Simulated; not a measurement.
# LiSi2C4: one candidate of a structure search, part 2 of 3

The task: take a trial cell of LiSi2C4 to zero force and stress.

DFT PBE, scalar-relativistic, plane waves, PAW. Earlier steps stand in the parts before.

### Step 4. Rough relaxation on the coarse mesh

The input, input.yaml:

```yaml
crystal:
  lattice:
    - [2.95817669, 0.0, 0.0]
    - [0.21905032, 3.54655501, 0.0]
    - [0.84784791, 1.43393337, 4.09854334]
  atoms:
    - { symbol: Li, position: [0.5, 0.0, 0.5] }
    - { symbol: Si, position: [0.87162602, 0.98031902, 0.754372] }
    - { symbol: Si, position: [0.12837398, 0.01968098, 0.245628] }
    - { symbol: C, position: [0.280509, 0.28176799, 0.81849903] }
    - { symbol: C, position: [0.79352897, 0.52226698, 0.67176199] }
    - { symbol: C, position: [0.20647103, 0.47773302, 0.32823801] }
    - { symbol: C, position: [0.719491, 0.71823201, 0.18150097] }
basis:
  ecutwfc: 420
kpoints:
  mp_grid: { grid: [6, 6, 4] }
hamiltonian:
  xc: pbe
scf:
  occupations: { method: gaussian, width: 0.1 }
  lower_state_search: "off"
output:
  forces: true
  stress: true
  eigenvalues: true
relax:
  adjacent_minimum: "off"
  f_tol: 0.04
  max_steps: 70
  cell: { stress_tol: 0.4 }
```

Launch:

```bash
dft run input.yaml --threads 1 --pin off --max-ram 2560MiB --backend cpu --events-out ev --progress --plain --runs-dir out
```

What it wrote:

```text
Warning: RAYON_NUM_THREADS=1 ignored (pool sized by the plan → 1); use --threads N
Engine: dft, aarch64-unknown-linux-gnu
Pseudopotentials: kind: paw
Pseudopotential: Li, paw, valence charge 3, recommended cutoff 420 eV (normal), Li.paw
Pseudopotential: Si, paw, valence charge 4, recommended cutoff 420 eV (normal), Si.paw
Pseudopotential: C, paw, valence charge 4, recommended cutoff 420 eV (normal), C.paw
Functional definition: PBE
  parameter kappa = 0.804
  parameter beta = 0.06672455060314922
  exchange = pbe_x(kappa = kappa, mu = beta*pi^2/3)
  correlation = pbe_c(beta = beta)
Crystal: 7 atoms, lattice volume = 42.999 Å³
Basis set: ecut = 420 eV, 835 PW (Γ), exchange–correlation on 40×48×60 points (8 copies of the dense FFT grid, shifted against one another)
Bands: 21, of which v1, the nominal top of the filled ones, is band 14 counted from 1 (13 counted from 0)
Symmetry: 2 space group operations
Space group: P-1 (ITA 2), of the structure as read, at distance tolerance 3.5e-5 Å
k-points: 76 of 144
Non-local potential: Li, projectors of the file, l = 0: 3, l = 1: 2, l = 2: 1
Non-local potential: Si, projectors of the file, l = 0: 2, l = 1: 2, l = 2: 2
Non-local potential: C, projectors of the file, l = 0: 2, l = 1: 2, l = 2: 1
PAW form: soft (Blöchl's): semilocal exchange-correlation on the pseudo side does not see the compensation charge
PAW one-centre angular grid: Li, 110 points (default); XC on 64 Gauss nodes
PAW one-centre angular grid: Si, 110 points (default); XC on 64 Gauss nodes
PAW one-centre angular grid: C, 110 points (default); XC on 64 Gauss nodes
Initial density: superposition of atomic densities (neutral atoms: chi_scale 0, normalization atom), corrected by the library's trained network
Initial wavefunctions: pseudopotential atomic-orbital guess
Functional: x = pbe(κ = 0.804, μ = 0.2195149727645171), c = pbe(β = 0.06672455060314922)
SCF iter   1: F=—  HF=-2459.513709 eV  |F-HF|=—  |Δ(HF+E_count)|=         —  Δρ=1.87e-2  dr2=1.11e-1  ethr=1.77e-3  ⟨swp⟩=6.5  Hψ=9440  notcnv=0  defer=1
preconditioner: auto → Kerker (q_TF=auto, 2.525 Å⁻¹)  [metal: Δε(μ)=0.037 eV  Ē_g=13.309 eV  σ=0.100 eV  W_gap=0.20  n_scr=10 (ndim 8)  ℏωp=28.3 eV  f_vac=0.000  D(μ)=1.72/eV (n_scr^D=10)]
SCF iter   2: F=—  HF=-2459.493823 eV  |F-HF|=—  |Δ(HF+E_count)|=   1.99e-2  Δρ=1.10e-2  dr2=3.98e-2  ethr=4.10e-4  ⟨swp⟩=1.0  Hψ=2204  notcnv=0  defer=2
SCF iter   3: F=—  HF=-2459.483899 eV  |F-HF|=—  |Δ(HF+E_count)|=   9.92e-3  Δρ=1.06e-3  dr2=4.17e-4  ethr=1.48e-4  ⟨swp⟩=2.8  Hψ=2314  notcnv=0  defer=2
SCF iter   4: F=—  HF=-2459.483863 eV  |F-HF|=—  |Δ(HF+E_count)|=   3.58e-5  Δρ=3.94e-4  dr2=6.00e-5  ethr=1.55e-6  ⟨swp⟩=2.3  Hψ=2398  notcnv=0  defer=2
SCF iter   5: F=—  HF=-2459.483932 eV  |F-HF|=—  |Δ(HF+E_count)|=   6.90e-5  Δρ=7.13e-5  dr2=3.13e-6  ethr=2.22e-7  ⟨swp⟩=2.0  Hψ=2381  notcnv=0  defer=2
SCF iter   6: F=—  HF=-2459.483932 eV  |F-HF|=—  |Δ(HF+E_count)|=   7.78e-9  Δρ=2.01e-5  dr2=1.86e-7  ethr=1.16e-8  ⟨swp⟩=2.7  Hψ=2395  notcnv=0  defer=2
SCF iter   7: F=-2459.483932 eV  HF=-2459.483932 eV  |F-HF|=9.30e-9  |Δ(HF+E_count)|=   1.12e-9  Δρ=4.91e-6  dr2=1.52e-8  ethr=3.70e-10  ⟨swp⟩=8.9  Hψ=7020  notcnv=0
SCF 1 converged in 7 iterations: F = -2459.483932 eV  dr2 = 1.52e-8
relax step   1: F+E_penalty+E_count = -2459.48393212 eV  Δ(F+E_penalty+E_count) = +0.000e0 eV  max|allowed force component| = 5.098e0 eV/Å  Δτ_max = 0.0000 Å  P = +130.524 GPa  Ω = 42.999 Å³  (7 SCF iters, dr2 threshold 1.00e-7 eV, accepted)
[... from here on, the SCF cycles and remarks between the steps are left out, and one step in 2 is shown ...]
relax step   2: F+E_penalty+E_count = -2463.03820111 eV  Δ(F+E_penalty+E_count) = -3.554e0 eV  max|allowed force component| = 4.203e0 eV/Å  Δτ_max = 0.0348 Å  P = +83.092 GPa  Ω = 47.132 Å³  energy of the carried Pulay correction = -1.308e-2 eV  (7 SCF iters, dr2 threshold 7.00e-7 eV, accepted)
relax step   4: F+E_penalty+E_count = -2467.44625115 eV  Δ(F+E_penalty+E_count) = -1.764e0 eV  max|allowed force component| = 1.811e0 eV/Å  Δτ_max = 0.0621 Å  P = +27.110 GPa  Ω = 54.801 Å³  energy of the carried Pulay correction = -3.445e-2 eV  (7 SCF iters, dr2 threshold 7.00e-7 eV, accepted)
relax step   6: F+E_penalty+E_count = -2470.47915045 eV  Δ(F+E_penalty+E_count) = -1.490e0 eV  max|allowed force component| = 2.257e0 eV/Å  Δτ_max = 0.1129 Å  P = +12.519 GPa  Ω = 58.734 Å³  energy of the carried Pulay correction = -4.418e-2 eV  (7 SCF iters, dr2 threshold 7.00e-7 eV, accepted)
relax step   8: F+E_penalty+E_count = -2473.52051896 eV  Δ(F+E_penalty+E_count) = -1.345e0 eV  max|allowed force component| = 1.839e0 eV/Å  Δτ_max = 0.1111 Å  P = -3.973 GPa  Ω = 62.384 Å³  energy of the carried Pulay correction = -5.257e-2 eV  (7 SCF iters, dr2 threshold 7.00e-7 eV, accepted)
relax step  10: F+E_penalty+E_count = -2475.01113649 eV  Δ(F+E_penalty+E_count) = -6.140e-1 eV  max|allowed force component| = 9.969e-1 eV/Å  Δτ_max = 0.1079 Å  P = -2.435 GPa  Ω = 61.841 Å³  energy of the carried Pulay correction = -5.136e-2 eV  (6 SCF iters, dr2 threshold 7.00e-7 eV, accepted)
relax step  12: F+E_penalty+E_count = -2475.29276206 eV  Δ(F+E_penalty+E_count) = +6.244e-3 eV  max|allowed force component| = 7.595e-1 eV/Å  Δτ_max = 0.0530 Å  P = +1.654 GPa  Ω = 61.167 Å³  energy of the carried Pulay correction = -4.984e-2 eV  (7 SCF iters, dr2 threshold 7.00e-7 eV, rejected (line search))
relax step  14: F+E_penalty+E_count = -2475.37336516 eV  Δ(F+E_penalty+E_count) = -1.867e-2 eV  max|allowed force component| = 1.300e-1 eV/Å  Δτ_max = 0.0190 Å  P = +0.156 GPa  Ω = 61.565 Å³  energy of the carried Pulay correction = -5.074e-2 eV  (5 SCF iters, dr2 threshold 7.00e-7 eV, accepted)
relax step  16: F+E_penalty+E_count = -2475.38303129 eV  Δ(F+E_penalty+E_count) = -3.867e-3 eV  max|allowed force component| = 1.154e-1 eV/Å  Δτ_max = 0.0085 Å  P = +0.058 GPa  Ω = 61.433 Å³  energy of the carried Pulay correction = -5.044e-2 eV  (5 SCF iters, dr2 threshold 7.00e-7 eV, accepted)
relax step  18: F+E_penalty+E_count = -2475.55208395 eV  Δ(F+E_penalty+E_count) = -1.108e-1 eV  max|allowed force component| = 6.466e-1 eV/Å  Δτ_max = 0.0927 Å  P = -0.637 GPa  Ω = 62.130 Å³  energy of the carried Pulay correction = -5.201e-2 eV  (7 SCF iters, dr2 threshold 7.00e-7 eV, accepted)
relax step  20: F+E_penalty+E_count = -2475.59227454 eV  Δ(F+E_penalty+E_count) = -1.656e-2 eV  max|allowed force component| = 9.081e-1 eV/Å  Δτ_max = 0.0625 Å  P = +0.821 GPa  Ω = 62.461 Å³  energy of the carried Pulay correction = -5.274e-2 eV  (6 SCF iters, dr2 threshold 7.00e-7 eV, accepted)
relax step  22: F+E_penalty+E_count = -2475.64748134 eV  Δ(F+E_penalty+E_count) = -1.906e-3 eV  max|allowed force component| = 4.654e-1 eV/Å  Δτ_max = 0.0307 Å  P = +1.383 GPa  Ω = 62.329 Å³  energy of the carried Pulay correction = -5.245e-2 eV  (6 SCF iters, dr2 threshold 7.00e-7 eV, rejected (line search))
relax step  24: F+E_penalty+E_count = -2475.66007578 eV  Δ(F+E_penalty+E_count) = +6.079e-3 eV  max|allowed force component| = 2.356e-1 eV/Å  Δτ_max = 0.0246 Å  P = +0.308 GPa  Ω = 62.895 Å³  energy of the carried Pulay correction = -5.370e-2 eV  (5 SCF iters, dr2 threshold 7.00e-7 eV, rejected (line search))
relax step  26: F+E_penalty+E_count = -2476.31589272 eV  Δ(F+E_penalty+E_count) = -6.457e-1 eV  max|allowed force component| = 9.657e-2 eV/Å  Δτ_max = 0.0000 Å  P = +6.567 GPa  Ω = 62.891 Å³  stress off target by 1.34e1 GPa  SCF on the basis re-selected at this cell (its energy is not comparable with the rows above)  (7 SCF iters)
relax step  28: F+E_penalty+E_count = -2476.40756100 eV  Δ(F+E_penalty+E_count) = -4.648e-2 eV  max|allowed force component| = 9.162e-2 eV/Å  Δτ_max = 0.0177 Å  P = +3.428 GPa  Ω = 64.301 Å³  energy of the carried Pulay correction = -3.385e-3 eV  (6 SCF iters, dr2 threshold 7.00e-7 eV, accepted)
relax step  30: F+E_penalty+E_count = -2476.48229731 eV  Δ(F+E_penalty+E_count) = -2.589e-2 eV  max|allowed force component| = 1.155e-1 eV/Å  Δτ_max = 0.0418 Å  P = +0.036 GPa  Ω = 66.367 Å³  energy of the carried Pulay correction = -9.326e-3 eV  (6 SCF iters, dr2 threshold 7.00e-7 eV, accepted)
relax step  32: F+E_penalty+E_count = -2476.47790586 eV  Δ(F+E_penalty+E_count) = +5.428e-3 eV  max|allowed force component| = 3.816e-1 eV/Å  Δτ_max = 0.0169 Å  P = +0.457 GPa  Ω = 66.435 Å³  energy of the carried Pulay correction = -9.579e-3 eV  (5 SCF iters, dr2 threshold 7.00e-7 eV, rejected (line search))
relax step  34: F+E_penalty+E_count = -2476.48462621 eV  Δ(F+E_penalty+E_count) = -4.257e-5 eV  max|allowed force component| = 1.640e-2 eV/Å  Δτ_max = 0.0017 Å  P = +0.045 GPa  Ω = 66.545 Å³  energy of the carried Pulay correction = -9.964e-3 eV  (4 SCF iters, dr2 threshold 4.60e-7 eV, accepted)
relax step  36: F+E_penalty+E_count = -2476.50227641 eV  Δ(F+E_penalty+E_count) = -3.387e-4 eV  max|allowed force component| = 2.256e-2 eV/Å  Δτ_max = 0.0063 Å  P = -0.017 GPa  Ω = 66.719 Å³  energy of the carried Pulay correction = -3.407e-4 eV  (4 SCF iters, dr2 threshold 6.81e-7 eV, accepted)
relax step  37: F+E_penalty+E_count = -2476.50266083 eV  Δ(F+E_penalty+E_count) = -3.844e-4 eV  max|allowed force component| = 2.277e-2 eV/Å  Δτ_max = 0.0000 Å  P = -0.015 GPa  Ω = 66.719 Å³  stress off target by 8.24e-2 GPa  SCF on the basis re-selected at this cell (its energy is not comparable with the rows above)  (4 SCF iters)
[... 1 line left out ...]
SCF converged after 4 iterations
Free energy (F): -2476.502661 eV
Harris-Foulkes:  -2476.502661 eV  (|F-HF|=2.94e-10)
Internal energy: -2476.497482 eV  (E = F + TS)
E sigma→0 (E₀):  -2476.500071 eV
Entropy (-TS):   -0.005179 eV (-0.740 meV/atom)
Fermi energy:    10.206678 eV
--- Per-component energies (eV) ---
  E_band       = -27.364036
  E_kinetic    = 470.392412
  E_local      = -582.813603  (includes V_loc(G=0)·N_el)
  E_nonlocal   = 123.534056
  E_hartree    = 177.419438
  E_xc         = -316.569031
  E_vxc        = -350.077159  (∫ρ·V_xc dr)
  E_paw        = -1442.690092  (= ΣΔE_a)
  E_vpaw       = -43.238738  (= ΣTr[D̂ρ^β])
  E_aug_tail   = 0.000060  (compensation charges beyond the density's cutoff)
  E_ewald      = -905.770722
  E_smearing   = -0.005179  (= −TS)
  E_closure    = -0.000000  (closes the sum)
  Σ components = -2476.502661   (vs F -2476.502661, Δ=0.00e0)
--- Forces (eV/Å), atoms counted from 1 ---
  atom   1  Li     0.00000000     0.00000000     0.00000000
  atom   2  Si     0.00126231     0.00278918    -0.00437414
  atom   3  Si    -0.00126231    -0.00278918     0.00437414
  atom   4  C     -0.00612303     0.01525848    -0.02277442
  atom   5  C     -0.00178681    -0.00314243     0.00383369
  atom   6  C      0.00178681     0.00314243    -0.00383369
  atom   7  C      0.00612303    -0.01525848     0.02277442
  max |Σ_I F_I| component: 0.00e0 eV/Å
--- Stress (GPa, compression-positive) ---
        0.028028       0.014458      -0.030328
        0.014461      -0.040987      -0.044946
       -0.030327      -0.044950      -0.031597
  P = ⅓ Tr σ = -0.0149 GPa (-0.149 kbar)
--- Band table (eV; the first three rows and the last of 76) ---
  k-point 0: bands = ["-36.8632", "-7.8959", "-4.8192", "-4.0310", "0.8856", "2.0385", "2.5799", "3.4523", "4.3885", "4.5675", "5.1870", "5.9134", "8.4636", "10.7036", "11.0554", "12.7548", "12.8127", "13.4231", "14.5496", "15.2224", "16.6685"]
  k-point 1: bands = ["-36.8632", "-7.6709", "-5.9314", "-2.6547", "0.7173", "1.2563", "2.7102", "3.1038", "4.4475", "5.0564", "5.5328", "6.3346", "8.0680", "10.4091", "10.6824", "12.2036", "13.0079", "13.8717", "14.9789", "15.3220", "16.3160"]
  k-point 2: bands = ["-36.8631", "-7.0413", "-6.9655", "-0.9377", "-0.7543", "1.2073", "2.3296", "3.5642", "4.2021", "4.9583", "6.3075", "7.0474", "7.3174", "10.0192", "10.7869", "11.6151", "13.4256", "13.5091", "14.6319", "16.2628", "16.3443"]
  k-point 75: bands = ["-36.8587", "-6.1726", "-5.0361", "-2.6608", "-0.6682", "0.0714", "0.8943", "2.8183", "3.7786", "4.4523", "4.6162", "5.5365", "7.3708", "10.4456", "11.3816", "13.0908", "13.3420", "13.9826", "15.3087", "15.7273", "15.7829"]
--- Relaxed structure (34 steps of the walk, 30 accepted, 3 SCFs on fresh bases) ---
  F+E_penalty+E_count = -2476.50266083 eV   max|allowed force component| = 2.277e-2 eV/Å   (the final SCF, on the basis selected at the relaxed cell)
  cell:  # Å, volume = 66.7192 Å³
    - [3.20929023720904, 0.5337015802111028, -0.18224289578781705]
    - [0.8774993310410135, 4.020136496690519, -0.44808398435343627]
    - [0.9260272140451655, 1.2601681486427045, 5.199808069308138]
  atoms:
    - { symbol: Li, position: [0.49999999999999994, 2.7755575615628914e-17, 0.5] }
    - { symbol: Si, position: [0.860165692649036, 0.88259757882115, 0.8328784526938068] }
    - { symbol: Si, position: [0.13983430735096383, 0.11740242117885, 0.16712154730619294] }
    - { symbol: C, position: [0.21065234230407986, 0.1886936691608203, 0.8130916365493142] }
    - { symbol: C, position: [1.0141987879712577, 0.5115282956307732, 0.6299752574321422] }
    - { symbol: C, position: [-0.014198787971257634, 0.4884717043692271, 0.37002474256785745] }
    - { symbol: C, position: [0.7893476576959199, 0.8113063308391796, 0.1869083634506859] }
```

Run time: 2.8 min. Hardware: 1 thread of Arm Neoverse V2, shared host; peak memory 0.39 GiB.

Relaxation path:

```
step  energy from step 1 (eV/cell)  largest force component (eV/Å)  pressure (GPa)  volume (Å³)
   1                        0.0000                          5.0978          130.52        43.00
   2                       -3.5543                          4.2034           83.09        47.13
   3                       -6.1984                          2.7087           49.48        51.19
   4                       -7.9623                          1.8112           27.11        54.80
   5                       -9.5047                          1.7863           18.08        56.89
   6                      -10.9952                          2.2565           12.52        58.73
   7                      -12.6911                          2.7341            2.98        61.18
   8                      -14.0366                          1.8388           -3.97        62.38
   9                      -14.9132                          1.2316           -2.43        62.34
  10                      -15.5272                          0.9969           -2.43        61.84
  11                      -15.8151                          0.7776           -0.76        61.81
  12                      -15.8088                          0.7595            1.65        61.17
  13                      -15.8708                          0.3104           -0.38        61.58
  14                      -15.8894                          0.1300            0.16        61.57
  15                      -15.8952                          0.1192            0.06        61.38
  16                      -15.8991                          0.1154            0.06        61.43
  17                      -15.9574                          0.3247           -0.30        61.87
  18                      -16.0682                          0.6466           -0.64        62.13
  19                      -16.0918                          0.6410           -1.84        62.19
  20                      -16.1083                          0.9081            0.82        62.46
  21                      -16.1616                          0.2626           -1.25        63.29
  22                      -16.1635                          0.4654            1.38        62.33
  23                      -16.1822                          0.0737           -0.06        62.82
  24                      -16.1761                          0.2356            0.31        62.89
  25                      -16.1862                          0.0304           -0.11        62.89
  26                      -16.8320                          0.0966            6.57        62.89
  27                      -16.8772                          0.0720            4.32        63.63
  28                      -16.9236                          0.0916            3.43        64.30
  29                      -16.9725                          0.0827            1.16        65.36
  30                      -16.9984                          0.1155            0.04        66.37
  31                      -16.9994                          0.0716            0.07        66.49
  32                      -16.9940                          0.3816            0.46        66.43
  33                      -17.0007                          0.0217            0.13        66.48
  34                      -17.0007                          0.0164            0.05        66.55
  35                      -17.0180                          0.0185            0.17        66.55
  36                      -17.0183                          0.0226           -0.02        66.72
  37                      -17.0187                          0.0228           -0.01        66.72
```

Step 1 is the start. Steps 26, 35, 37 each repeat the geometry before them on a plane-wave basis chosen anew, so the energy can jump there without any move. Steps 12, 22, 24, 32 were tried and not accepted. The walk judges its steps with a correction for the finite basis (Pulay term) that this column leaves out, so accepted steps can climb here and lower ones be refused.

|  | before | after | change |
| --- | --- | --- | --- |
| a (Å) | 2.958 | 3.258 | +10.2 % |
| b (Å) | 3.553 | 4.139 | +16.5 % |
| c (Å) | 4.424 | 5.430 | +22.7 % |
| α (°) | 70.41 | 80.92 | +14.9 % |
| β (°) | 78.95 | 81.23 | +2.9 % |
| γ (°) | 86.47 | 68.04 | -21.3 % |
| volume (Å³/atom) | 6.14 | 9.53 | +55.2 % |
| shortest distance (Å) | 1.693 | 1.449 | -14.4 % |
| space group (0.01 Å) | P-1 | P-1 | same |

Forces and stress were held to the start's 2 operations: a distortion of lower symmetry was not tested.

### Step 5. Spin check on a coarse mesh

The input, input.yaml:

```yaml
crystal:
  lattice:
    - [3.2584649264, 0.0, 0.0]
    - [1.547772793, 3.8388385179, 0.0]
    - [0.8276338124, 0.5907246167, 5.3338185966]
  atoms:
    - { symbol: Li, position: [0.5, 0.0, 0.5] }
    - { symbol: Si, position: [0.8601656926, 0.8825975788, 0.8328784527] }
    - { symbol: Si, position: [0.1398343074, 0.1174024212, 0.1671215473] }
    - { symbol: C, position: [0.2106523423, 0.1886936692, 0.8130916365], spin: 1.0 }
    - { symbol: C, position: [0.014198788, 0.5115282956, 0.6299752574], spin: 1.0 }
    - { symbol: C, position: [0.985801212, 0.4884717044, 0.3700247426], spin: 1.0 }
    - { symbol: C, position: [0.7893476577, 0.8113063308, 0.1869083635], spin: 1.0 }
basis:
  ecutwfc: 420
kpoints:
  mp_grid: { grid: [6, 4, 4] }
hamiltonian:
  xc: pbe
scf:
  occupations: { method: gaussian, width: 0.1 }
  lower_state_search: "off"
output:
  forces: true
  stress: true
  eigenvalues: true
  populations: true
magnetization:
  spin_polarized: true
```

Launch:

```bash
dft run input.yaml --threads 1 --pin off --max-ram 2560MiB --backend cpu --events-out ev --progress --plain --runs-dir out
```

What it wrote (excerpt; [...] marks lines left out):

```text
[...]
SCF converged after 15 iterations
Magnetization: 0.0000 μB (13.5000 up, 13.5000 down)
Absolute magnetization: 0.0000 μB (∫|ρ↑−ρ↓|, with the PAW one-centre terms)
Spin contamination: 0.0000 ħ² per cell (⟨S²⟩ above its minimum at these occupations)
[...]
Free energy (F): -2476.505357 eV
[...]
E sigma→0 (E₀):  -2476.502954 eV
Entropy (-TS):   -0.004807 eV (-0.687 meV/atom)
Fermi energy:    10.289655 eV
[...]
  P = ⅓ Tr σ = -0.0504 GPa (-0.504 kbar)
--- Band table (eV; the first three rows and the last of 104) ---
[... band rows left out ...]
[...]
--- Löwdin populations: 7 sites ---
  site symbol       q [e]    m [muB]
     0     Li      2.1790     0.0000
     1     Si      3.1557     0.0000
     2     Si      3.1557     0.0000
     3      C      4.7263    -0.0000
     4      C      4.3690    -0.0000
     5      C      4.3690    -0.0000
     6      C      4.7263    -0.0000
  spilling = 0.011810 (of n_electrons = 27.000000)
```

It took 15 s on 1 thread of Arm Neoverse V2, shared host; peak memory 0.4 GiB.

Per atom:

```tsv
atom	Löwdin electrons
Li1	2.18
Si2	3.16
Si3	3.16
C4	4.73
C5	4.37
C6	4.37
C7	4.73
```

The Löwdin counts miss 0.32 of the 27 electrons, which the atomic orbitals do not span, so they are no charges.

The same cell is solved with trial moments on C. The largest site moment that stays is 0.00 μB and the cell's total 0.00 μB. The workflow keeps spin only above 0.25 μB on a site, so the next run goes without spin.

(Continued in part 3 of 3.)
